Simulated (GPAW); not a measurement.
Runs of GPAW 26.7.0 on CrN2. Symmetry: Pnnm, No. 58, orthorhombic system. Conventional cell: a = 3.902 Å, b = 4.810 Å, c = 2.784 Å, α = 90.00°, β = 90.00°, γ = 90.00°. Around Cr (site symmetry 2/m) lie 6 N at 2.04 to 2.05 Å. N (site symmetry m) has 1 N at 1.35 Å as nearest neighbours. The cell comes from a database or a generator and needn't be the stable form of this composition.

```tsv
task	level	potentials or basis	k mesh	cutoff (eV)	maxiter	convergence	band path	band points	mesh quality	gap on the mesh (eV)	pressure (GPa)	moment (μB)	largest force (eV/Å)
single point	PBE	GPAW PAW data sets (gpaw-data 1.2.1), pw	5 × 4 × 7	600	120	default	-	-	not flagged	none	(a)	4.23	0.15
band structure	PBEsol	PAW data sets generated in the run's folder for this functional, pw	5 × 4 × 6	800	150	-	GXSYGZURTZ,YT,UX,SR	100	coarse	-	-8.1	(b)	(c)
band structure	LDA	the program's PAW data sets (release 1.2.1) made for this functional, pw	5 × 4 × 6	800	150	-	GXSYGZURTZ,YT,UX,SR	100	coarse	-	-17.8	4.22	0.47
single point	PBEsol	PAW data sets generated in the run's folder for this functional, pw	7 × 6 × 10	800	150	-	-	-	not flagged	none	-8.3	4.25	0.32
single point	LDA	the program's PAW data sets (release 1.2.1) made for this functional, pw	5 × 4 × 7	600	120	default	-	-	not flagged	none	-28.7	4.18	0.30
```

Alike in all rows: spin collinear, ferromagnetic start; cell as given; smearing fermi-dirac 0.05 eV.

Task: Fill in the values left out.

Result: (a) -9.6; (b) 4.27; (c) 0.34.

Caveats: some runs use coarse meshes; only a ferromagnetic start was run, and an antiferromagnetic order may lie lower in energy; the cutoff is short for stress and forces, so pressures can be off by a GPa or more (some runs); the pressure on the cell as given is tens of GPa (some runs).

A k mesh can miss the band edges.

A gap of «none» marks a metal or a gap under the smearing width.

Not every run made on this cell is shown here.

Wall times with 6 atoms in the input: LDA single point, 2.2 min; PBE single point, 2.7 min; PBEsol band structure, 4.2 min; LDA band structure, 5.4 min; PBEsol single point, 5.5 min. They ran on one thread of various Arm Neoverse and Intel Xeon processors. The times give a sense of scale, and aren't a controlled comparison. The hosts were shared with other jobs.
